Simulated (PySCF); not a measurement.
# The bond of RbBr, level by level

What are the lowest state that PBE0 finds, the bond length, vibrational wavenumber and bond energy of RbBr, and how much do these hang on the method?

Computed with PySCF 2.14.0. Level: Rb def2-SVP with ECP28, Br def2-SVP, scalar-relativistic core potentials.

## Step 1: The job

A driver script around PySCF takes these settings:

```
atoms                         : Rb, Br
charge                        : 0
basis                         : Rb def2-SVP with ECP28, Br def2-SVP
Hamiltonian                   : scalar-relativistic core potentials
basis functions               : 56
electrons treated             : 44
masses in u                   : 84.9118, 78.9183
levels                        : PBE0, PBE, r²SCAN, r²SCANh, BHandHLYP, B97-3, HSE06, HF, MP2, SCS-MP2, CCSD, CCSD(T)
grid                          : 80 radial by 434 angular points
occupations                   : held fixed by the projection of orbital angular momentum
dissociation limit            : Rb + Br, each in its ground configuration
starting distance in angstrom : 3.175
values of 2S to try           : 0, 2
```

The run is started by

```bash
$ OMP_NUM_THREADS=1 python dia.py task.json out
```

Further steps of the session: First curve: PBE0; Other states along the same grid; PBE (GGA); r²SCAN; r²SCANh; BHandHLYP; B97-3; HSE06 (range-separated hybrid); RHF (mean field); MP2 and coupled cluster.

What does the calculation give? Wanted: for each run, Re; ωe; De; μ.

The runs gave:

Lowest PBE0 solution found, without spin–orbit coupling: ¹Σ⁺ (singlet), closed shell. The other levels ran on it alone.

```tsv
level	Re (Å)	ωe (cm⁻¹)	De (eV)	μ (D)
RHF	3.059	166.3	2.97	-11.97
RHF-MP2	3.009	175.1	3.63	n/a
RHF-SCS-MP2	3.018	173.6	3.56	n/a
RHF-CCSD	3.015	174.5	3.45	n/a
RHF-CCSD(T)	3.013	174.7	3.47	n/a
PBE	2.997	169.2	3.80	-10.50
r²SCAN	3.004	170.8	3.96	-11.18
r²SCANh	3.001	171.8	3.94	-11.24
PBE0	2.990	172.7	3.83	-10.99
B97-3	3.014	168.9	3.90	-11.25
HSE06	2.991	173.0	3.82	-10.95
BHandHLYP	3.004	173.1	3.70	-11.25
measured	2.944744	169.46	n/a	n/a
```

De is counted to Rb + Br in their ground configurations. A positive dipole means Rb(−)Br(+).

Measured values: Huber and Herzberg, Constants of Diatomic Molecules, 1979.

Differences from the measured constants:

```tsv
level	Re (mÅ)	ωe (%)
RHF	+115	-1.9
RHF-MP2	+64	+3.3
RHF-SCS-MP2	+73	+2.4
RHF-CCSD	+70	+3.0
RHF-CCSD(T)	+68	+3.1
PBE	+52	-0.1
r²SCAN	+60	+0.8
r²SCANh	+56	+1.4
PBE0	+45	+1.9
B97-3	+69	-0.3
HSE06	+46	+2.1
BHandHLYP	+59	+2.1
```

Against the measured constants, the bond length is nearest at PBE0 (+45 mÅ) and farthest at RHF (+115 mÅ); the wavenumber is nearest at PBE (-0.1 %) and farthest at RHF-MP2 (+3.3 %). In a basis this small the correlated methods are far from their limit, so the ranking is that of method and basis together. Among the levels with a De in the table, it runs from 2.97 eV (RHF) to 3.96 eV (r²SCAN).

Correlated steps freeze 9 core orbitals. Spin–orbit coupling is left out.

**Sources of the measured values.**

From Huber and Herzberg, Constants of Diatomic Molecules, 1979, for the gas: bond length Re 2.94474 Å; harmonic wavenumber ωe 169.46 cm⁻¹.
